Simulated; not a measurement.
# LiCl (Fm-3m): convergence test of the k-point mesh

How fine a k-point mesh does LiCl (Fm-3m) need? Aim: a convergence test of the k-point mesh, for LiCl (Fm-3m), run from a script.

The COD entry's cell or inner coordinates are ideal or old and differ from later refinements, so a difference from it is no clean test against experiment.

Computed with the Python package of the program. Level of theory: DFT PBE, plane waves, PAW.

## (1) The structure

It takes space group Fm-3m (No. 225, cubic). Conventional cell: a = 5.130 Å, b = 5.130 Å, c = 5.130 Å, α = 90.00°, β = 90.00°, γ = 90.00°. Li (site symmetry m-3m) is surrounded by 6 Cl at 2.56 Å. Cl (site symmetry m-3m) is surrounded by 6 Li at 2.56 Å.

No structure file is read: the coordinates are typed or built in the script.

## (2) The script

Contents of run_kconv.py:

```python
"""Convergence of LiCl with the k-point mesh."""

import warnings

import dft as az
import matplotlib.pyplot as plt
import numpy as np

SETTINGS = {
    "xc": "PBE",
    "occupations": "fixed",
}

warnings.simplefilter("ignore", az.DeckWarning)

vectors = np.array([
    [0.0, 2.56477, 2.56477],
    [2.56477, 0.0, 2.56477],
    [2.56477, 2.56477, 0.0],
])
system = (
    az.Lattice.of(vectors)
    .atom("Li", (0.0, 0.0, 0.0))
    .atom("Cl", (0.5, 0.5, 0.5))
)

calculation = system.calculation().functional(SETTINGS["xc"]).occupations(SETTINGS["occupations"]).forces().stress()

rows = []
for value in [1.0, 0.6, 0.4, 0.3]:
    data = calculation.kpoints(spacing=value).run(threads=1).report
    rows.append((value, data["free_energy_ev"] / len(data["lattice"]["sites"]), data["n_iterations"], sum(data["stress_gpa"][i][i] for i in range(3)) / 3, max(abs(f) for row in data["forces_ev_ang"] for f in row), data["n_kpoints"]))

print("spacing (1/A)   F/atom (eV)    iterations       P (GPa)  max component (eV/A)      k-points")
for row in rows:
    print(f"{str(row[0]):>12s}  {row[1]:12.5f}  {row[2]:12d}  {row[3]:12.3f}  {row[4]:20.4f}  {row[5]:12d}")

# differences from the last row
for row in rows[:-1]:
    shift = 1000 * (row[1] - rows[-1][1])
    print(f"{row[0]}: {shift:+.2f} meV/atom" + ("  (within 2 meV)" if abs(shift) < 2 else ""))
plt.figure(figsize=(4.5, 3))
plt.plot([str(row[0]) for row in rows], [1000 * (row[1] - rows[-1][1]) for row in rows], "o-")
plt.xlabel("spacing (1/A)")
plt.ylabel("F - F(last) (meV/atom)")
plt.tight_layout()
plt.savefig("kconv.png", dpi=100)
```

## (3) The input behind the calls

The engine receives this input (first run):

```yaml
crystal:
  lattice:
    - [0.0, 2.56477, 2.56477]
    - [2.56477, 0.0, 2.56477]
    - [2.56477, 2.56477, 0.0]
  atoms:
    - { symbol: Li, position: [0.0, 0.0, 0.0] }
    - { symbol: Cl, position: [0.5, 0.5, 0.5] }
kpoints:
  mp_grid:
    kspacing: 1.0
hamiltonian:
  xc: pbe
scf:
  occupations:
    method: fixed
output:
  forces: true
  stress: true
```

## (4) Launch

Launch:

```
$ python run_kconv.py
```

Log:

```text
spacing (1/A)   F/atom (eV)    iterations       P (GPa)  max component (eV/A)      k-points
         1.0    -643.89044             6         1.110                0.0000             4
         0.6    -643.91342             6         0.509                0.0000             8
         0.4    -643.91663             6         0.401                0.0000            16
         0.3    -643.91669             6         0.398                0.0000            29
1.0: +26.25 meV/atom
0.6: +3.28 meV/atom
0.4: +0.07 meV/atom  (within 2 meV)
```

Wall time 2.5 s (1 thread of Arm Neoverse V2, shared host); peak memory 0.37 GiB.

## (5) Inputs of later runs

The engine's inputs for the other runs:

Run 2, against run 1:

```diff
@@ -11 +11 @@
-    kspacing: 1.0
+    kspacing: 0.6
```

Run 3, against run 1:

```diff
@@ -11 +11 @@
-    kspacing: 1.0
+    kspacing: 0.4
```

Run 4, against run 1:

```diff
@@ -11 +11 @@
-    kspacing: 1.0
+    kspacing: 0.3
```

## (6) What each run gave

From the records of these 4 runs:

```csv
run,k spacing,energy from run 4 (meV/atom),pressure (GPa),gap on the mesh (eV),SCF cycles,CPU time (s)
1,1,26.25,1.11,6.31,6,0.3
2,0.6,3.28,0.51,6.33,6,0.27
3,0.4,0.07,0.40,6.33,6,0.34
4,0.3,0.00,0.40,6.33,6,0.48
```

## (7) What came out

| quantity | value |
| --- | --- |
| runs compared | 4 |
| last run but one, from the last | +0.07 meV/atom |
| within 5 meV/atom of the last run from | 0.6 |

**Reading.** From a spacing of 0.4 (6×6×6) on it stays within 2 meV an atom of the value at a spacing of 0.3 (8×8×8); the first row (a spacing of 1.0 (3×3×3)) is off by 26.3 meV and the last but one by 0.07 meV. The pressure moves from 1.11 to 0.40 GPa. Caveats:
- Forces vanish by symmetry here and test nothing.
- Of the deposited cell: the entry's cell lengths or inner coordinates differ somewhat from later room-temperature determinations.
- Pressure is positive in compression.
- Shifts are counted from the finest mesh, which is itself no proven limit.
